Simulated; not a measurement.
# Se³⁺ in [Ar] 3d10 4s2 4p1: an all-electron calculation

Aim: the levels, the sizes of the orbitals and the parts of the energy of the selenium ion Se3+.

Program: a radial shooting solver on a logarithmic mesh, Libxc functionals. Level of theory: scalar-relativistic Kohn-Sham, PBE, spin-unpolarised, spherical densities, finite nucleus. These are calculated values, not measurements, unless marked.

### 1 The system

```
element            : selenium (Z = 34)
charge             : +3
electrons          : 31
configuration      : [Ar] 3d10 4s2 4p1
nuclear rms radius : 4.14 fm
```

The outer shells:

Se³⁺
```
[Ar] core
3d [↑↓][↑↓][↑↓][↑↓][↑↓]
4s [↑↓]
4p [↑ ][  ][  ]
```

### 2 The calculation

Input:

```text
Z 34
configuration [Ar] 3d10 4s2 4p1 5s0 4d0 5p0 4f0
relativity scalar-relativistic
functional pbe,pbe
spin unpolarised
nucleus finite rms 4.14 fm
c 137.035999084
```

Q: Predict the outcome of this run.

**Answer**, as computed:

| quantity | value |
| --- | --- |
| total energy | -2427.66512 hartree |
| exchange-correlation share of it | 3.58 % |
| −T/E | 1.0205 |
| highest occupied level | 4p, -36.415 eV |
| most extended occupied level | 4p, <r> = 1.88 bohr |
| radius at density 0.001 e/bohr³ | 3.28 bohr |
| maxima of the radial density | 3 |
| ionisation energy, NIST | 42.947 (exp.) eV |

What this shows: 4 principal shells are occupied and 3 maxima appear in the radial density; where shells overlap, one shows as a shoulder or not at all. −T/E is 1.020: with relativity the kinetic term as defined here no longer equals −E. The top level binds by 36.415 eV, 85 % of the NIST ionisation energy of 42.947 eV; the potential of a semilocal functional falls off too fast, so its top eigenvalue is too shallow. Spin polarisation and multiplet splitting are left out.

**Sources of the measured values.**

From NIST: ionisation energy of Se³⁺ 42.947 eV.

Time and hardware: the run behind this took 0.14 s on one thread (processor not recorded).
